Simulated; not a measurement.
# Li3B: what a guessed cell relaxes into, part 2 of 2

Where does this trial cell of Li3B go when cell and atoms are let free?

DFT PBE, scalar-relativistic, plane waves, PAW. The steps go on from the part before.

**4. Changing settings: pseudopotentials.kind nc, pseudopotentials.accuracy standard, preconditioner local_kerker, ecutwfc left out**

File input.yaml:

```yaml
crystal:
  lattice:
    - [-1.997048603, 1.997048603, 2.8257788212]
    - [1.997048603, -1.997048603, 2.8257788212]
    - [1.997048603, 1.997048603, -2.8257788212]
  atoms:
    - { symbol: Li, position: [0.75, 0.25, 0.5] }
    - { symbol: Li, position: [0.25, 0.75, 0.5] }
    - { symbol: Li, position: [0.5, 0.5, 0.0] }
    - { symbol: B, position: [0.0, 0.0, 0.0] }
kpoints:
  mp_grid: { grid: [18, 18, 18] }
hamiltonian:
  xc: pbe
  pseudopotentials: { kind: nc, accuracy: standard }
scf:
  occupations: { method: gaussian, width: 0.1 }
  mixing: { preconditioner: local_kerker }
output:
  forces: true
  eigenvalues: true
  stress: true
```

Command:

```
dft run input.yaml --threads 1 --pin off --max-ram 2048MiB --backend cpu --events-out ev --progress --plain --runs-dir out
```

Output, shortened:

```text
Warning: RAYON_NUM_THREADS=1 ignored (pool sized by the plan → 1); use --threads N
[...]
Pseudopotentials: kind: nc
Pseudopotential: Li, nc, valence charge 3, recommended cutoff 1006.821291 eV (normal), Li.nc.paw (PseudoDojo's, or run here from an input of PseudoDojo's; its table is named by hamiltonian.pseudopotentials.accuracy)
Pseudopotential: B, nc, valence charge 3, recommended cutoff 1034.032677 eV (normal), B.nc.paw (PseudoDojo's, or run here from an input of PseudoDojo's; its table is named by hamiltonian.pseudopotentials.accuracy)
Functional definition: PBE
[...]
Crystal: 4 atoms, lattice volume = 45.079 Å³
Basis set: ecut = 1034.032677 eV, 3479 PW (Γ), exchange–correlation on 90×90×90 points (8 copies of the dense FFT grid, shifted against one another)
Bands: 10, of which v1, the nominal top of the filled ones, is band 6 counted from 1 (5 counted from 0)
Symmetry: 16 space group operations
[...]
SCF iter   6: F=-666.674307 eV  HF=-666.674307 eV  |F-HF|=1.59e-8  |Δ(HF+E_count)|=   5.31e-8  Δρ=6.04e-6  dr2=2.57e-8  ethr=8.33e-10  ⟨swp⟩=7.4  Hψ=24767  notcnv=0
[...]
SCF converged after 6 iterations
Free energy (F): -666.674307 eV
[...]
E sigma→0 (E₀):  -666.670538 eV
Entropy (-TS):   -0.007538 eV (-1.884 meV/atom)
Fermi energy:    3.112077 eV
[...]
--- Forces (eV/Å), atoms counted from 1 ---
  atom   1  Li     0.00000000     0.00000000     0.00000000
  atom   2  Li     0.00000000     0.00000000     0.00000000
  atom   3  Li     0.00000000     0.00000000     0.00000000
  atom   4  B     -0.00000000     0.00000000     0.00000000
[...]
--- Stress (GPa, compression-positive) ---
        0.050514       0.000000       0.000000
        0.000000       0.050514       0.000000
        0.000000       0.000000       0.037964
  P = ⅓ Tr σ = 0.0463 GPa (0.463 kbar)
--- Band table (eV; the first three rows and the last of 480) ---
  k-point 0: bands = ["-42.6389", "-41.7770", "-41.7371", "-3.7138", "4.8920", "4.8920", "4.8928", "8.5930", "8.5930", "8.5951"]
[...]
```

Run time: 25 s. Hardware: 1 thread of Arm Neoverse V2, shared host; peak memory 0.81 GiB.

| run | ending | energy change | pressure (GPa) | gap (eV) | force (eV/Å) | cycles | time |
| --- | --- | --- | --- | --- | --- | --- | --- |
| step 3 | converged | - | 0.0 | 0.00 | 0.00 | - | 2.6 min |
| variant | converged | not comparable | 0.0 | 0.00 | 0.00 | 6 | 25 s |

Total energies don't compare across a change of potentials; pressure, gap, moments and forces, where computed, barely move.

**5. Second relaxation, mesh chosen anew**

File input.yaml:

```yaml
crystal:
  lattice:
    - [-1.997048603, 1.997048603, 2.8257788212]
    - [1.997048603, -1.997048603, 2.8257788212]
    - [1.997048603, 1.997048603, -2.8257788212]
  atoms:
    - { symbol: Li, position: [0.75, 0.25, 0.5] }
    - { symbol: Li, position: [0.25, 0.75, 0.5] }
    - { symbol: Li, position: [0.5, 0.5, 0.0] }
    - { symbol: B, position: [0.0, 0.0, 0.0] }
basis:
  ecutwfc: 420
kpoints:
  mp_grid: { grid: [16, 16, 16] }
hamiltonian:
  xc: pbe
scf:
  occupations: { method: gaussian, width: 0.1 }
output:
  forces: true
  stress: true
  eigenvalues: true
  write_density: true
  write_potential: true
  elf: true
  volumetric_format: npy
relax:
  adjacent_minimum: "off"
  f_tol: 0.01
  max_steps: 80
  cell: { stress_tol: 0.05 }
```

Command:

```
dft run input.yaml --threads 1 --pin off --max-ram 2048MiB --backend cpu --events-out ev --progress --plain --runs-dir out
```

Output, shortened:

```text
Warning: RAYON_NUM_THREADS=1 ignored (pool sized by the plan → 1); use --threads N
[...]
Pseudopotentials: kind: paw
Pseudopotential: Li, paw, valence charge 3, recommended cutoff 420 eV (normal), Li.paw
Pseudopotential: B, paw, valence charge 3, recommended cutoff 420 eV (normal), B.paw
Functional definition: PBE
[...]
Crystal: 4 atoms, lattice volume = 45.079 Å³
Basis set: ecut = 420 eV, 893 PW (Γ), exchange–correlation on 54×54×54 points (8 copies of the dense FFT grid, shifted against one another)
Bands: 10, of which v1, the nominal top of the filled ones, is band 6 counted from 1 (5 counted from 0)
Symmetry: 16 space group operations
Space group: I4/mmm (ITA 139), of the structure as read, at distance tolerance 3.6e-5 Å
k-points: 349 of 4096
[...]
SCF iter   1: F=—  HF=-768.519122 eV  |F-HF|=—  |Δ(HF+E_count)|=         —  Δρ=1.31e-3  dr2=9.48e-4  ethr=1.77e-3  ⟨swp⟩=4.1  Hψ=18783  notcnv=0
[...]
--- Stress (GPa, compression-positive) ---
        0.007405      -0.000000      -0.000000
       -0.000000       0.007405       0.000000
        0.000000      -0.000000      -0.005704
  P = ⅓ Tr σ = 0.0030 GPa (0.030 kbar)
--- Band table (eV; the first three rows and the last of 349) ---
  k-point 0: bands = ["-42.5409", "-41.6717", "-41.6316", "-3.6176", "4.9956", "4.9956", "4.9964", "8.6849", "8.6849", "8.6870"]
[...]
--- Relaxed structure (1 steps of the walk, 1 accepted, 1 SCFs on fresh bases) ---
  F+E_penalty+E_count = -768.51897183 eV   max|allowed force component| = 2.862e-17 eV/Å   (the final SCF, on the basis selected at the relaxed cell)
  cell:  # Å, volume = 45.0791 Å³
    - [-1.997048603, 1.997048603, 2.8257788212]
    - [1.997048603, -1.997048603, 2.8257788212]
    - [1.997048603, 1.997048603, -2.8257788212]
  atoms:
    - { symbol: Li, position: [0.75, 0.24999999999999997, 0.49999999999999994] }
    - { symbol: Li, position: [0.24999999999999997, 0.75, 0.49999999999999994] }
    - { symbol: Li, position: [0.5, 0.5, 0.0] }
    - { symbol: B, position: [0.0, 0.0, 0.0] }
```

Wall time 17 s (1 thread of Arm Neoverse V2, shared host); peak memory 0.45 GiB.

Relaxation path:

| step | E - E(step 1) (eV/cell) | largest force component (eV/Å) | pressure (GPa) | volume (Å³) |
| --- | --- | --- | --- | --- |
| 1 | 0.0000 | 0.0000 | 0.00 | 45.08 |
| 2 | 0.0000 | 0.0000 | 0.00 | 45.08 |

Step 1 is the start. Step 2 repeats the geometry before it on a plane-wave basis chosen anew for that cell, so its energy need not be comparable with the rows above.

Lengths and angles in the start's conventional setting:

|  | before | after | change |
| --- | --- | --- | --- |
| a (Å) | 5.649 | 5.649 | 0.0 % |
| b (Å) | 5.649 | 5.649 | 0.0 % |
| c (Å) | 5.652 | 5.652 | 0.0 % |
| volume (Å³/atom) | 11.27 | 11.27 | 0.0 % |
| shortest distance (Å) | 2.446 | 2.446 | 0.0 % |
| space group (0.01 Å) | Fm-3m | Fm-3m | same |

The maps below are laid out on this run's own conventional cell (a, b, c = 5.649, 5.649, 5.652 Å).

Density in a lattice plane of the grid's cell (edges 5.65 and 5.65 Å, at 0.000 of the third edge), which holds Li and B.

Ten even steps from '0' (0.08 e/Å³) to '9' (9.48 e/Å³):
```
000000000003530000000000
000000000000000000000000
000000000000000000000000
000000000000000000000000
000000000000000000000000
000000000000000000000000
000000000000000000000000
000000000000000000000000
530000000000000000000003
961000000000000000000016
530000000000000000000003
000000000000000000000000
000000000000000000000000
000000000000000000000000
000000000000000000000000
000000000000000000000000
000000000000000000000000
000000000000000000000000
000000000003530000000000
000000000016961000000000
```
Columns run along the first of these edges and rows up along the second, over one cell in 24 and 20 even steps from the bottom left corner. Atoms in the plane (fractional): Li at (0.00, 0.50), Li at (0.50, 0.00), B at (0.00, 0.00), B at (0.50, 0.50).

ELF in the same plane.

Ten even steps from ' ' (0.02) to '@' (0.96):
```
  ::++##%%##**==..  --%%@@%%--  ..==**##%%##++::
++**##%%####**==::    ..::..    ::==**####%%##**
%%%%%%####**++==--..          ..--==++**####%%%%
%%######**++==----====------====----==++**######
####**++==------==++**######**++==------==++**##
----====----==++**######%%######**++==----====--
      ..--==++**####%%%%%%%%%%####**++==--..    
::..    ::==**####%%##**++**##%%####**==::    ..
@@%%--  ..==**##%%##++::  ::++##%%##**==..  --%%
@@@@++  ..==##%%%%##--      --##%%%%##==..  ++@@
@@%%--  ..==**##%%##++::  ::++##%%##**==..  --%%
::..    ::==**####%%##**++**##%%####**==::    ..
      ..--==++**####%%%%%%%%%%####**++==--..    
----====----==++**######%%######**++==----====--
####**++==------==++**######**++==------==++**##
%%######**++==----====------====----==++**######
%%%%%%####**++==--..          ..--==++**####%%%%
++**##%%####**==::    ..::..    ::==**####%%##**
  ::++##%%##**==..  --%%@@%%--  ..==**##%%##++::
    --##%%%%##==..  ++@@@@@@++  ..==##%%%%##--  
```
Columns run along the first of these edges and rows up along the second, over one cell in 24 and 20 even steps from the bottom left corner. Atoms in the plane (fractional): Li at (0.00, 0.50), Li at (0.50, 0.00), B at (0.00, 0.00), B at (0.50, 0.50).

Both are smooth fields of the valence electrons: close to the nuclei they are not physical.

The highest ELF values outside the cores: 0.80 in the shell around B, 1.0 Å from B.

**6. Results**

The summary covers parts 1 to 2. Changes of volume or cell count from the first structure of part 1.

```
                              quantity                                                                      value
symmetry at the end (tolerance 0.05 Å)                                                space group Fm-3m (No. 225)
                     conventional cell  a = 5.650 Å, b = 5.650 Å, c = 5.650 Å, α = 90.00°, β = 90.00°, γ = 90.00°
                                volume                                                              11.27 Å³/atom
              energy over the elements                                                              +0.36 eV/atom
                       gap on the mesh                                                               none (metal)
```

In words: The symmetry goes from space group I4/mmm (No. 139) to space group Fm-3m (No. 225) (read at 0.05 Å; 0.001 Å gives I4/mmm (No. 139)), and the volume per atom shrinks by 10.0 % from the first guess. The formation energy is positive, so the separate elements lie lower. No finished test with a distortion of lower symmetry is shown, so the end may be a saddle point.
